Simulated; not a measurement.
# GaSiP (triplet): one geometry, many settings at distance Ga1–Si2 = 1.997 Å, part 2 of 2

Gaussian basis; the settings change from run to run.

### Step 6. CCSDT(Q)/B on UHF/STO-3G

File in.yaml:

```yaml
crystal:
  periodic: [false, false, false]
  atoms:
    - {symbol: Ga, position_ang: [0.000000, 0.000000, -2.033433]}
    - {symbol: Si, position_ang: [0.000000, 0.000000, -0.036433]}
    - {symbol: P, position_ang: [0.000000, 0.000000, 2.069867]}
basis:
  gaussian: {orbitals: STO-3G}
magnetization: {spin_polarized: true, initial_magnetization: 2}
hamiltonian: {pseudopotentials: {relativity: none}}
correlation: {method: ccsdt_q_b, electrons: valence}
```

Started as:

```sh
dft run in.yaml --threads 1 --pin off --events-out ev --progress --plain --max-ram 2393MiB
```

Standard output:

```text
Functional definition: HF
  name "HF"
  cite "Fock, Z. Phys. 61, 126 (1930) doi:10.1007/BF01340294"
  parent pbe
  exchange = exact_x
  correlation = 0
527 factors; integrals over basis functions are off by at most 3.5e-8 eV
mean field evaluation 1: about -68656.3119 eV, gradient 1.5e1 eV
mean field evaluation 2: about -68656.3221 eV, gradient 1.5e1 eV
mean field evaluation 4: about -68660.0431 eV, gradient 6.6e0 eV
mean field evaluation 8: about -68655.2103 eV, gradient 2.3e1 eV
mean field evaluation 16: about -68666.0810 eV, gradient 3.1e-2 eV
mean field evaluation 32: about -68666.1335 eV, gradient 9.2e-7 eV
mean field evaluation 64: about -68657.0789 eV, gradient 1.6e1 eV
mean field evaluation 96: about -68665.3341 eV, gradient 2.6e-6 eV
mean field evaluation 128: about -68666.0799 eV, gradient 1.6e-4 eV
mean field evaluation 160: about -68665.3391 eV, gradient 1.7e-1 eV
mean field evaluation 192: about -68664.7793 eV, gradient 3.5e-3 eV
mean field evaluation 224: about -68664.6377 eV, gradient 1.6e-1 eV
mean field evaluation 256: about -68665.8691 eV, gradient 9.2e-1 eV
mean field evaluation 288: about -68665.6080 eV, gradient 1.1e-1 eV
mean field evaluation 320: about -68663.8987 eV, gradient 5.0e0 eV
mean field evaluation 352: about -68665.6148 eV, gradient 1.1e-2 eV
mean field evaluation 384: about -68665.8870 eV, gradient 5.7e-2 eV
mean field evaluation 416: about -68664.1839 eV, gradient 2.4e0 eV
mean field evaluation 448: about -68664.8133 eV, gradient 3.8e0 eV
mean field evaluation 480: about -68665.1503 eV, gradient 1.6e-1 eV
mean field evaluation 512: about -68664.3597 eV, gradient 7.3e-1 eV
mean field evaluation 544: about -68664.4047 eV, gradient 4.8e-1 eV
mean field evaluation 576: about -68664.5552 eV, gradient 2.2e0 eV
mean field evaluation 608: about -68663.3475 eV, gradient 3.6e-1 eV
mean field evaluation 640: about -68664.1817 eV, gradient 8.3e-1 eV
mean field evaluation 672: about -68664.1518 eV, gradient 6.2e-1 eV
mean field evaluation 704: about -68663.7096 eV, gradient 2.6e0 eV
mean field evaluation 736: about -68664.5529 eV, gradient 1.3e0 eV
mean field evaluation 768: about -68664.2488 eV, gradient 2.1e-1 eV
mean field evaluation 800: about -68664.4563 eV, gradient 1.1e0 eV
mean field evaluation 832: about -68663.3595 eV, gradient 1.3e-1 eV
mean field evaluation 864: about -68663.2730 eV, gradient 2.7e-1 eV
mean field evaluation 896: about -68665.6148 eV, gradient 2.3e-3 eV
mean field evaluation 928: about -68665.6072 eV, gradient 1.5e-3 eV
mean field evaluation 960: about -68665.3918 eV, gradient 8.7e-2 eV
mean field evaluation 992: about -68664.8106 eV, gradient 4.6e0 eV
mean field evaluation 1024: about -68665.4382 eV, gradient 1.2e0 eV
mean field evaluation 1056: about -68664.6924 eV, gradient 1.4e-1 eV
mean field evaluation 1088: about -68665.1460 eV, gradient 5.9e-1 eV
mean field evaluation 1120: about -68665.1568 eV, gradient 4.4e-1 eV
mean field evaluation 1152: about -68665.0301 eV, gradient 7.0e-1 eV
mean field evaluation 1184: about -68665.1852 eV, gradient 6.3e-1 eV
mean field evaluation 1216: about -68665.3958 eV, gradient 2.1e0 eV
mean field evaluation 1248: about -68664.7076 eV, gradient 2.4e0 eV
mean field evaluation 1280: about -68664.8201 eV, gradient 1.6e-1 eV
mean field evaluation 1312: about -68660.8248 eV, gradient 1.7e1 eV
mean field evaluation 1344: about -68664.8196 eV, gradient 1.2e-2 eV
mean field evaluation 1376: about -68664.7541 eV, gradient 8.3e-1 eV
mean field evaluation 1408: about -68664.9663 eV, gradient 7.9e-1 eV
mean field evaluation 1440: about -68665.2186 eV, gradient 1.0e0 eV
mean field evaluation 1472: about -68664.7798 eV, gradient 2.0e-2 eV
mean field evaluation 1504: about -68664.4963 eV, gradient 6.0e-1 eV
mean field evaluation 1536: about -68664.3003 eV, gradient 8.1e-1 eV
mean field evaluation 1568: about -68662.2107 eV, gradient 1.2e1 eV
mean field evaluation 1600: about -68665.7600 eV, gradient 1.4e-4 eV
mean field evaluation 1632: about -68665.3917 eV, gradient 1.8e0 eV
mean field evaluation 1664: about -68665.6148 eV, gradient 1.3e-4 eV
mean field evaluation 1696: about -68665.1491 eV, gradient 1.0e0 eV
mean field evaluation 1728: about -68664.3378 eV, gradient 7.3e-1 eV
mean field evaluation 1760: about -68664.3288 eV, gradient 6.7e-1 eV
mean field evaluation 1792: about -68664.6807 eV, gradient 8.9e-1 eV
mean field evaluation 1824: about -68664.3580 eV, gradient 5.0e-1 eV
mean field evaluation 1856: about -68664.3829 eV, gradient 4.8e-1 eV
mean field evaluation 1888: about -68660.0866 eV, gradient 1.0e1 eV
mean field evaluation 1920: about -68663.3904 eV, gradient 2.5e-1 eV
mean field evaluation 1952: about -68665.5762 eV, gradient 2.7e-2 eV
mean field evaluation 1984: about -68663.3794 eV, gradient 2.8e-2 eV
mean field -68666.13346278 eV, -2523.4338611802 hartree, gradient 8.3e-7 eV, S^2 3.187732; 49 other end points of the search recorded, 0 dependent functions left out
determinant -68666.13346278 eV, -2523.4338611802 hartree, with singles and doubles -68668.84983634 eV, -2523.5336860672 hartree
determinant -68666.07989592 eV, -2523.4318926344 hartree, with singles and doubles -68668.81921492 eV, -2523.5325607510 hartree
determinant -68665.88705210 eV, -2523.4248057546 hartree, with singles and doubles -68668.65241761 eV, -2523.5264310630 hartree
determinant -68665.75998123 eV, -2523.4201359863 hartree, with singles and doubles -68668.53089020 eV, -2523.5219650129 hartree
determinant -68665.61476118 eV, -2523.4147992479 hartree, with singles and doubles -68668.12222927 eV, -2523.5069470008 hartree
determinant -68665.61067521 eV, -2523.4146490914 hartree, with singles and doubles -68668.12441458 eV, -2523.5070273092 hartree
determinant -68665.60720861 eV, -2523.4145216960 hartree, with singles and doubles -68668.10714319 eV, -2523.5063925974 hartree
determinant -68665.58735101 eV, -2523.4137919428 hartree, with singles and doubles -68668.11497286 eV, -2523.5066803327 hartree
determinant -68665.51622783 eV, -2523.4111782140 hartree, with singles and doubles -68668.00179823 eV, -2523.5025212418 hartree
determinant -68665.38107035 eV, -2523.4062112685 hartree, with singles and doubles -68667.87967464 eV, -2523.4980332823 hartree
determinant -68665.34244443 eV, -2523.4047917921 hartree, with singles and doubles -68668.64485101 eV, -2523.5261529952 hartree
determinant -68665.33409163 eV, -2523.4044848323 hartree, with singles and doubles -68668.67052227 eV, -2523.5270963967 hartree
determinant -68665.32760174 eV, -2523.4042463332 hartree, with singles and doubles -68668.61305180 eV, -2523.5249843961 hartree
determinant -68665.15053037 eV, -2523.3977390804 hartree, with singles and doubles -68668.46367945 eV, -2523.5194950632 hartree
determinant -68664.97133532 eV, -2523.3911537837 hartree, with singles and doubles -68668.15506232 eV, -2523.5081535930 hartree
determinant -68664.82354420 eV, -2523.3857225605 hartree, with singles and doubles -68667.67067473 eV, -2523.4903526773 hartree
determinant -68664.81960073 eV, -2523.3855776406 hartree, with singles and doubles -68667.66739673 eV, -2523.4902322130 hartree
determinant -68664.77945324 eV, -2523.3841022475 hartree, with singles and doubles -68667.62808314 eV, -2523.4887874653 hartree
determinant -68664.77934256 eV, -2523.3840981801 hartree, with singles and doubles -68667.91134687 eV, -2523.4991972153 hartree
determinant -68664.71959714 eV, -2523.3819025763 hartree, with singles and doubles -68667.94584356 eV, -2523.5004649454 hartree
determinant -68664.69164360 eV, -2523.3808753028 hartree, with singles and doubles -68667.51667973 eV, -2523.4846934654 hartree
determinant -68664.62421077 eV, -2523.3783971919 hartree, with singles and doubles -68667.73475548 eV, -2523.4927076015 hartree
determinant -68664.59698906 eV, -2523.3773968124 hartree, with singles and doubles -68667.74669696 eV, -2523.4931464428 hartree
determinant -68663.39174678 eV, -2523.3331049756 hartree, with singles and doubles -68666.75405943 eV, -2523.4566676863 hartree
determinant -68663.35949458 eV, -2523.3319197292 hartree, with singles and doubles -68666.61507520 eV, -2523.4515601103 hartree
determinant -68663.27218496 eV, -2523.3287111597 hartree, with singles and doubles -68666.41884421 eV, -2523.4443487544 hartree
determinant -68663.24768403 eV, -2523.3278107672 hartree, with singles and doubles -68666.72447140 eV, -2523.4555803464 hartree
determinant -68663.13843086 eV, -2523.3237957874 hartree, with singles and doubles -68666.84705152 eV, -2523.4600850826 hartree
determinant -68663.03794660 eV, -2523.3201030588 hartree, with singles and doubles -68666.54825033 eV, -2523.4491043414 hartree
determinant -68666.13346278 eV, -2523.4338611802 hartree, with singles and doubles -68668.96256650 eV, -2523.5378288242 hartree
determinant -68666.07989592 eV, -2523.4318926344 hartree, with singles and doubles -68668.92870163 eV, -2523.5365843131 hartree
determinant -68665.88705210 eV, -2523.4248057546 hartree, with singles and doubles -68668.76424449 eV, -2523.5305406249 hartree
determinant -68665.75998123 eV, -2523.4201359863 hartree, with singles and doubles -68668.64774502 eV, -2523.5262593485 hartree
determinant -68665.34244443 eV, -2523.4047917921 hartree, with singles and doubles -68668.84007259 eV, -2523.5333272563 hartree
determinant -68665.33409163 eV, -2523.4044848323 hartree, with singles and doubles -68668.87053971 eV, -2523.5344469022 hartree
determinant -68665.32760174 eV, -2523.4042463332 hartree, with singles and doubles -68668.80029870 eV, -2523.5318655927 hartree
determinant -68665.15053037 eV, -2523.3977390804 hartree, with singles and doubles -68668.65186647 eV, -2523.5264108088 hartree
determinant -68664.54615421 eV, -2523.3755286661 hartree, with singles and doubles -68668.84859666 eV, -2523.5336405100 hartree
determinant -68664.54615421 eV, -2523.3755286661 hartree, with singles and doubles -68668.86992373 eV, -2523.5344242654 hartree
19 core orbitals not correlated: weight in the atoms' cores, before any rotation towards them, 0.999 or more for the frozen orbitals, at most 0.001 for the correlated occupied ones
reference -68666.13346278 eV, -2523.4338611802 hartree; 12, 10 occupied and 5, 7 virtual orbitals, 527 factors
second order -1.72519449 eV of doubles, -0.00000000 eV of singles
cycle   1  -2.05777893 eV  change   -3.3e-1 eV  update   1.0e-1
cycle   2  -2.49931503 eV  change   -4.4e-1 eV  update   6.6e-2
cycle   3  -2.68575040 eV  change   -1.9e-1 eV  update   4.4e-2
cycle   4  -2.77136938 eV  change   -8.6e-2 eV  update   2.9e-2
cycle   5  -2.81044657 eV  change   -3.9e-2 eV  update   2.2e-2
cycle   6  -2.85642173 eV  change   -4.6e-2 eV  update   1.9e-2
cycle   7  -2.91762830 eV  change   -6.1e-2 eV  update   1.7e-2
cycle   8  -2.97028539 eV  change   -5.3e-2 eV  update   1.3e-2
cycle   9  -2.99918921 eV  change   -2.9e-2 eV  update   9.8e-3
cycle  10  -3.01031626 eV  change   -1.1e-2 eV  update   7.7e-3
cycle  11  -3.01702182 eV  change   -6.7e-3 eV  update   6.6e-3
cycle  12  -3.02193691 eV  change   -4.9e-3 eV  update   7.1e-3
cycle  13  -3.02602581 eV  change   -4.1e-3 eV  update   1.1e-2
cycle  14  -3.02922710 eV  change   -3.2e-3 eV  update   1.1e-2
cycle  15  -3.03303548 eV  change   -3.8e-3 eV  update   6.9e-3
cycle  16  -3.03706931 eV  change   -4.0e-3 eV  update   3.3e-3
cycle  17  -3.03879099 eV  change   -1.7e-3 eV  update   3.0e-3
cycle  18  -3.04047885 eV  change   -1.7e-3 eV  update   3.5e-3
cycle  19  -3.04147169 eV  change   -9.9e-4 eV  update   4.0e-3
cycle  20  -3.04218271 eV  change   -7.1e-4 eV  update   3.9e-3
cycle  21  -3.04388664 eV  change   -1.7e-3 eV  update   4.2e-3
cycle  22  -3.04604847 eV  change   -2.2e-3 eV  update   4.0e-3
cycle  23  -3.04886313 eV  change   -2.8e-3 eV  update   6.8e-3
cycle  24  -3.05260183 eV  change   -3.7e-3 eV  update   7.7e-3
cycle  25  -3.05587157 eV  change   -3.3e-3 eV  update   7.4e-3
cycle  26  -3.05835834 eV  change   -2.5e-3 eV  update   5.2e-3
cycle  27  -3.06008044 eV  change   -1.7e-3 eV  update   3.6e-3
cycle  28  -3.06187105 eV  change   -1.8e-3 eV  update   4.1e-3
cycle   1  -3.06373247 eV  update   7.6e-3
cycle   2  -3.06380663 eV  change   -7.4e-5 eV  update   8.6e-3
cycle   3  -3.06434255 eV  change   -5.4e-4 eV  update   4.1e-3
cycle   4  -3.06473885 eV  change   -4.0e-4 eV  update   8.1e-3
cycle   5  -3.06550954 eV  change   -7.7e-4 eV  update   7.7e-3
cycle   6  -3.06599909 eV  change   -4.9e-4 eV  update   1.2e-2
cycle   7  -3.06636152 eV  change   -3.6e-4 eV  update   4.7e-3
cycle   8  -3.06695054 eV  change   -5.9e-4 eV  update   1.2e-2
cycle   9  -3.06766496 eV  change   -7.1e-4 eV  update   8.8e-3
cycle  10  -3.06823225 eV  change   -5.7e-4 eV  update   1.1e-2
cycle  11  -3.06911986 eV  change   -8.9e-4 eV  update   6.9e-3
cycle  12  -3.06962988 eV  change   -5.1e-4 eV  update   2.7e-3
cycle  13  -3.07025413 eV  change   -6.2e-4 eV  update   3.4e-3
cycle  14  -3.07038900 eV  change   -1.3e-4 eV  update   5.9e-3
cycle  15  -3.07048576 eV  change   -9.7e-5 eV  update   6.8e-3
cycle  16  -3.07068652 eV  change   -2.0e-4 eV  update   6.2e-3
cycle  17  -3.07087897 eV  change   -1.9e-4 eV  update   6.1e-3
cycle  18  -3.07121383 eV  change   -3.3e-4 eV  update   4.4e-3
cycle  19  -3.07158220 eV  change   -3.7e-4 eV  update   4.9e-3
cycle  20  -3.07174443 eV  change   -1.6e-4 eV  update   4.3e-3
cycle  21  -3.07195745 eV  change   -2.1e-4 eV  update   3.9e-3
cycle  22  -3.07222913 eV  change   -2.7e-4 eV  update   3.5e-3
cycle  23  -3.07280999 eV  change   -5.8e-4 eV  update   2.9e-3
cycle  24  -3.07390184 eV  change   -1.1e-3 eV  update   3.2e-3
cycle  25  -3.07476575 eV  change   -8.6e-4 eV  update   6.5e-3
cycle  26  -3.07530281 eV  change   -5.4e-4 eV  update   3.4e-3
cycle  27  -3.07561790 eV  change   -3.2e-4 eV  update   2.9e-3
cycle  28  -3.07586736 eV  change   -2.5e-4 eV  update   3.2e-3
cycle  29  -3.07598689 eV  change   -1.2e-4 eV  update   1.1e-3
cycle  30  -3.07602578 eV  change   -3.9e-5 eV  update   1.3e-3
cycle  31  -3.07603575 eV  change   -1.0e-5 eV  update   1.0e-3
cycle  32  -3.07602713 eV  change    8.6e-6 eV  update   1.4e-3
cycle  33  -3.07607066 eV  change   -4.4e-5 eV  update   1.5e-3
cycle  34  -3.07611386 eV  change   -4.3e-5 eV  update   1.7e-3
cycle  35  -3.07611361 eV  change    2.5e-7 eV  update   1.3e-3
cycle  36  -3.07607939 eV  change    3.4e-5 eV  update   6.3e-4
cycle  37  -3.07605485 eV  change    2.5e-5 eV  update   7.7e-4
cycle  38  -3.07601341 eV  change    4.1e-5 eV  update   1.3e-3
cycle  39  -3.07598452 eV  change    2.9e-5 eV  update   7.2e-4
cycle  40  -3.07595708 eV  change    2.7e-5 eV  update   4.5e-4
cycle  41  -3.07593856 eV  change    1.9e-5 eV  update   2.8e-4
cycle  42  -3.07592324 eV  change    1.5e-5 eV  update   3.5e-4
cycle  43  -3.07590976 eV  change    1.3e-5 eV  update   4.1e-4
cycle  44  -3.07589350 eV  change    1.6e-5 eV  update   4.8e-4
cycle  45  -3.07588211 eV  change    1.1e-5 eV  update   3.2e-4
cycle  46  -3.07586653 eV  change    1.6e-5 eV  update   2.1e-4
cycle  47  -3.07585832 eV  change    8.2e-6 eV  update   1.7e-4
cycle  48  -3.07585301 eV  change    5.3e-6 eV  update   2.9e-4
cycle  49  -3.07584877 eV  change    4.2e-6 eV  update   2.7e-4
cycle  50  -3.07584463 eV  change    4.1e-6 eV  update   2.7e-4
cycle  51  -3.07584147 eV  change    3.2e-6 eV  update   9.1e-5
cycle  52  -3.07583572 eV  change    5.8e-6 eV  update   1.1e-4
cycle  53  -3.07582718 eV  change    8.5e-6 eV  update   1.6e-4
cycle  54  -3.07581937 eV  change    7.8e-6 eV  update   2.6e-4
cycle  55  -3.07581385 eV  change    5.5e-6 eV  update   1.7e-4
cycle  56  -3.07580466 eV  change    9.2e-6 eV  update   1.5e-4
cycle  57  -3.07579825 eV  change    6.4e-6 eV  update   1.2e-4
cycle  58  -3.07579056 eV  change    7.7e-6 eV  update   1.8e-4
cycle  59  -3.07578200 eV  change    8.6e-6 eV  update   2.9e-4
cycle  60  -3.07577134 eV  change    1.1e-5 eV  update   2.6e-4
cycle  61  -3.07576248 eV  change    8.9e-6 eV  update   9.2e-5
cycle  62  -3.07575072 eV  change    1.2e-5 eV  update   6.8e-5
cycle  63  -3.07573975 eV  change    1.1e-5 eV  update   1.0e-4
cycle  64  -3.07573002 eV  change    9.7e-6 eV  update   1.0e-4
cycle  65  -3.07572260 eV  change    7.4e-6 eV  update   1.1e-4
cycle  66  -3.07571295 eV  change    9.6e-6 eV  update   9.2e-5
cycle  67  -3.07570603 eV  change    6.9e-6 eV  update   6.6e-5
cycle  68  -3.07569813 eV  change    7.9e-6 eV  update   8.3e-5
cycle  69  -3.07569100 eV  change    7.1e-6 eV  update   1.1e-4
cycle  70  -3.07568443 eV  change    6.6e-6 eV  update   1.2e-4
cycle  71  -3.07568013 eV  change    4.3e-6 eV  update   4.3e-5
cycle  72  -3.07567574 eV  change    4.4e-6 eV  update   2.1e-5
cycle  73  -3.07567266 eV  change    3.1e-6 eV  update   2.6e-5
cycle  74  -3.07566940 eV  change    3.3e-6 eV  update   1.3e-5
cycle  75  -3.07566637 eV  change    3.0e-6 eV  update   3.6e-5
cycle  76  -3.07566236 eV  change    4.0e-6 eV  update   3.0e-5
cycle  77  -3.07565970 eV  change    2.7e-6 eV  update   2.9e-5
cycle  78  -3.07565672 eV  change    3.0e-6 eV  update   2.6e-5
cycle  79  -3.07565389 eV  change    2.8e-6 eV  update   4.8e-5
cycle  80  -3.07565132 eV  change    2.6e-6 eV  update   5.1e-5
cycle  81  -3.07564940 eV  change    1.9e-6 eV  update   3.3e-5
cycle  82  -3.07564767 eV  change    1.7e-6 eV  update   1.5e-5
cycle  83  -3.07564666 eV  change    1.0e-6 eV  update   1.3e-5
cycle  84  -3.07564566 eV  change    1.0e-6 eV  update   6.2e-6
cycle  85  -3.07564469 eV  change    9.7e-7 eV  update   1.9e-5
cycle  86  -3.07564364 eV  change    1.1e-6 eV  update   2.4e-5
cycle  87  -3.07564296 eV  change    6.8e-7 eV  update   1.7e-5
cycle  88  -3.07564235 eV  change    6.1e-7 eV  update   2.6e-5
cycle  89  -3.07564238 eV  change   -3.0e-8 eV  update   4.1e-5
cycle  90  -3.07564295 eV  change   -5.6e-7 eV  update   3.9e-5
cycle  91  -3.07564416 eV  change   -1.2e-6 eV  update   2.9e-5
cycle  92  -3.07564573 eV  change   -1.6e-6 eV  update   1.2e-5
cycle  93  -3.07564675 eV  change   -1.0e-6 eV  update   7.2e-6
cycle  94  -3.07564764 eV  change   -8.9e-7 eV  update   4.4e-6
cycle  95  -3.07564835 eV  change   -7.1e-7 eV  update   5.9e-6
cycle  96  -3.07564890 eV  change   -5.6e-7 eV  update   8.3e-6
cycle  97  -3.07564940 eV  change   -5.0e-7 eV  update   6.0e-6
cycle  98  -3.07564998 eV  change   -5.7e-7 eV  update   1.1e-5
cycle  99  -3.07565067 eV  change   -6.9e-7 eV  update   2.0e-5
cycle 100  -3.07565144 eV  change   -7.7e-7 eV  update   1.7e-5
cycle 101  -3.07565242 eV  change   -9.8e-7 eV  update   1.4e-5
cycle 102  -3.07565350 eV  change   -1.1e-6 eV  update   5.7e-6
cycle 103  -3.07565430 eV  change   -8.1e-7 eV  update   5.2e-6
cycle 104  -3.07565518 eV  change   -8.8e-7 eV  update   3.9e-6
cycle 105  -3.07565590 eV  change   -7.2e-7 eV  update   2.7e-6
cycle 106  -3.07565661 eV  change   -7.1e-7 eV  update   4.6e-6
cycle 107  -3.07565748 eV  change   -8.7e-7 eV  update   3.3e-6
cycle 108  -3.07565849 eV  change   -1.0e-6 eV  update   9.7e-6
cycle 109  -3.07565945 eV  change   -9.6e-7 eV  update   2.2e-5
cycle 110  -3.07566033 eV  change   -8.8e-7 eV  update   2.1e-5
cycle 111  -3.07566123 eV  change   -9.0e-7 eV  update   1.6e-5
cycle 112  -3.07566206 eV  change   -8.3e-7 eV  update   5.6e-6
cycle 113  -3.07566268 eV  change   -6.3e-7 eV  update   5.4e-6
cycle 114  -3.07566342 eV  change   -7.3e-7 eV  update   6.0e-6
cycle 115  -3.07566395 eV  change   -5.3e-7 eV  update   2.5e-6
cycle 116  -3.07566445 eV  change   -5.0e-7 eV  update   2.9e-6
cycle 117  -3.07566501 eV  change   -5.6e-7 eV  update   1.8e-6
cycle 118  -3.07566550 eV  change   -4.8e-7 eV  update   5.8e-6
cycle 119  -3.07566585 eV  change   -3.6e-7 eV  update   1.5e-5
cycle 120  -3.07566613 eV  change   -2.8e-7 eV  update   1.5e-5
cycle 121  -3.07566637 eV  change   -2.4e-7 eV  update   9.4e-6
cycle 122  -3.07566658 eV  change   -2.1e-7 eV  update   2.9e-6
cycle 123  -3.07566678 eV  change   -2.0e-7 eV  update   3.0e-6
cycle 124  -3.07566705 eV  change   -2.7e-7 eV  update   4.4e-6
cycle 125  -3.07566731 eV  change   -2.5e-7 eV  update   2.2e-6
perturbative correction -0.04650915 eV, -0.0017091797 hartree
WARN: these amplitudes may be one of several solutions (largest doubles amplitude 0.53, level shift 0.00 eV)
Total energy: -68669.25563924 eV, -2523.5485990487 hartree
```

Wall time 89 s (1 thread of Arm Neoverse V1, shared host); peak memory 0.46 GiB.

From the report: ⟨S²⟩ of the determinant 3.188 (pure triplet: 2.00); correlation -3.1222 eV; T1 0.071; largest double amplitude 0.53. The determinant is far from a pure spin state, so its energy mixes those of several spin states (harmless only where they are near-degenerate, as at dissociation). The report flags that the cluster equations may have other roots.

### Step 7. The runs in one table

 † marks a result that the program doubts.

```csv
level,correlated,functions,energy (eV),time
BCCD(T) on ROHF/cc-pVDZ,outside noble gas,63,-69471.3678,11 s
MP2 on UHF/cc-pVDZ,outside noble gas,63,-69469.4493,24 s
BCCD/cc-pVDZ (on PBE0 orbitals) †,valence,63,-69471.2293,30 s
BCCD(T) on UHF/cc-pVDZ,outside noble gas,63,-69471.3756,74 s
CCSDT(Q)/B on UHF/STO-3G †,valence,36,-68669.2556,89 s
```

### Step 8. Summary of results

The summary covers parts 1 to 2.

```
quantity                             value
    runs                                 5
quickest     BCCD(T) on ROHF/cc-pVDZ, 11 s
 slowest  CCSDT(Q)/B on UHF/STO-3G †, 89 s
```

What this shows: Total energies in different bases, with other cores or another treatment of relativity can't be set against each other. CCSDT(Q)/B on UHF/STO-3G † took 8 times as long as BCCD(T) on ROHF/cc-pVDZ; the jobs differ in more than the method.
